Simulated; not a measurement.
# NbH: the cost of one run

Program: an electronic-structure code. These are calculated values, not measurements.

1 further run of the same task is left out (it didn't finish).

## 1. The structure to begin with

Symmetry: Cmme, No. 67, orthorhombic system. The conventional cell has a = 3.691 Å, b = 4.786 Å, c = 4.804 Å, α = 90.00°, β = 90.00°, γ = 90.00°. Around Nb (site symmetry mm2) lie 4 H at 1.99 Å. H (site symmetry 222) is surrounded by 2 H at 1.85 Å and 4 Nb at 1.99 Å.

As a file:

```
Nb H
1.0
     1.84537   -2.39320    0.00000
     1.84537    2.39320    0.00000
     0.00000    0.00000    4.80423
Nb H
2 2
Direct
  0.75000 0.25000 0.26884
  0.25000 0.75000 0.73116
  0.25000 0.25000 0.00000
  0.75000 0.75000 0.00000
```

The structure comes from the Materials Project (structure only).

## 2. Another functional, on a distorted cell: r2SCAN

Against the listed cell: strain xx, yy, zz, yz, xz, xy = +5.0, +5.0, +5.0, +0.0, +0.0, +0.0 %.

Input file input.yaml:

```yaml
crystal:
  lattice:
    - [1.9373765472, -2.5125255084, 0.0]
    - [1.9373765472, 2.5125255084, 0.0]
    - [0.0, 0.0, 5.0437680154]
  atoms:
    - { symbol: Nb, position: [0.75, 0.25, 0.26883888] }
    - { symbol: Nb, position: [0.25, 0.75, 0.73116112] }
    - { symbol: H, position: [0.25, 0.25, 0.0] }
    - { symbol: H, position: [0.75, 0.75, 0.0] }
basis:
  ecutwfc: 500
kpoints:
  mp_grid: { grid: [14, 14, 10] }
hamiltonian:
  xc: r2scan
scf:
  occupations: { method: gaussian, width: 0.1 }
output:
  forces: true
  stress: true
  eigenvalues: true
```

Launch:

```bash
dft run input.yaml --threads 1 --pin off --max-ram 1331MiB --backend cpu --events-out ev --progress --plain --runs-dir out
```

**Question.** How long does this run take on 1 thread of an Arm CPU, shared host, and how much memory does it need?

About 45 s, with a peak of 0.62 GiB.
